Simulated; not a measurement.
# GaH3+ (doublet): trial inputs and their diagnosis at distance Ga1–H3 = 3.335 Å

2 inputs are run for GaH3+ (doublet) as typed; the log has to tell whether the result can be used and what must change.

Method: the settings change from run to run; program: unnamed code, Gaussian basis.

37 further runs of the same task are left out: 23 for a known fault of the program, 12 that didn't finish, 2 set aside as unsound or not needed. Runs told in other sessions of the task aren't counted.

### 1 The geometry

The geometry derives from a PBE0/def2-TZVP stationary point (not a proven minimum). One bond is set to the value named and the two fragments are kept rigid. No spin-orbit coupling is included. The filled d shell of Ga may be among the frozen orbitals whatever the setting's name suggests.

4 atoms, charge 1, spin multiplicity 2.

Atoms are counted from 1 here; the program's logs count them from 0.

Bond lengths: Ga1–H4 1.532 Å.

Geometry (Å):

```xyz
4
GaH3
Ga    0.00000    0.02334    0.02490
H     0.00000   -2.04925    0.02490
H     0.00000    0.28914   -3.29949
H     0.00000    0.14545    1.55207
```

### 2 Attempt 1

The input, in.yaml:

```yaml
crystal:
  periodic: [false, false, false]
  atoms:
    - {symbol: Ga, position_ang: [0.000000, 0.023342, 0.024901]}
    - {symbol: H, position_ang: [0.000000, -2.049249, 0.024901]}
    - {symbol: H, position_ang: [0.000000, 0.289144, -3.299490]}
    - {symbol: H, position_ang: [0.000000, 0.145447, 1.552071]}
basis:
  gaussian: {orbitals: def2-SVP, fitting: {mean_field: def2-universal-jkfit}}
total_charge: 1
magnetization: {spin_polarized: true, initial_magnetization: 2}
hamiltonian: {xc: {name: B3LYP}}
correlation: {method: bccd_t, electrons: outside_noble_gas, diis_vectors: 12}
scf: {lower_state_search: off}
output: {forces: true}
```

Command:

```console
$ dft run in.yaml --threads 1 --pin off --events-out ev --progress --plain --max-ram 2393MiB
```

What it wrote:

```text
Error: a molecule whose nuclei and cores have a total charge of 34 cannot have a net charge of 1 together with 2 unpaired electrons
```

Run time: 0.03 s. Hardware: 1 thread of Arm Neoverse V1, shared host.

**Diagnosis.** The run was refused. The number of unpaired electrons doesn't fit the electron count. To mend it, make charge and initial_magnetization agree.

### 3 Attempt 2

The input, in.yaml:

```yaml
crystal:
  periodic: [false, false, false]
  atoms:
    - {symbol: Ga, position_ang: [0.000000, 0.023342, 0.024901]}
    - {symbol: H, position_ang: [0.000000, -2.049249, 0.024901]}
    - {symbol: H, position_ang: [0.000000, 0.289144, -3.299490]}
    - {symbol: H, position_ang: [0.000000, 0.145447, 1.552071]}
basis:
  gaussian: {orbitals: def2-SVPD, point_charges: [{charge: -1.00, position_ang: [4.571, -0.179, 0.373]}]}
total_charge: 1
magnetization: {spin_polarized: false, initial_magnetization: 1}
correlation: {active_space: {ras: {orbitals: [2, 1, 45], electrons: 2, max_holes: 2, max_particles: 2}, fixed_orbitals: true}}
```

The command is unchanged.

What it wrote:

```text
Functional definition: HF
  name "HF"
  cite "Fock, Z. Phys. 61, 126 (1930) doi:10.1007/BF01340294"
  parent pbe
  exchange = exact_x
  correlation = 0
601 factors; integrals over basis functions are off by at most 1.6e-3 eV
mean field evaluation 1: about -52362.4116 eV, gradient 1.0e1 eV
mean field evaluation 2: about -52362.4122 eV, gradient 1.0e1 eV
mean field evaluation 4: about -52364.6086 eV, gradient 3.1e0 eV
mean field evaluation 8: about -52364.7506 eV, gradient 1.1e0 eV
mean field evaluation 16: about -52363.2410 eV, gradient 5.6e0 eV
mean field -52364.79281493 eV, -1924.3706418172 hartree, gradient 2.8e-6 eV, S^2 0.750000; 1 other end points of the search recorded, 0 dependent functions left out
reference -52364.79281493 eV, -1924.3706418172 hartree; 17, 16 occupied and 45, 46 virtual orbitals, 601 factors
Error: 2 electrons in 48 orbitals form no window around the highest filled level of the reference
```

Wall time 0.63 s (1 thread of Arm Neoverse V1, shared host).

**Diagnosis.** The run stopped with an error. The electron count of the restricted space is wrong. To mend it, count the correlated electrons again.

### 4 Summary

| attempt | level | ended | cause | time |
| --- | --- | --- | --- | --- |
| 1 | BCCD(T)/def2-SVP | refused | the number of unpaired electrons doesn't fit the electron count | 0.03 s |
| 2 | CISD/def2-SVPD | stopped by an error | the electron count of the restricted space is wrong | 0.63 s |

1 refused, 1 stopped by an error.
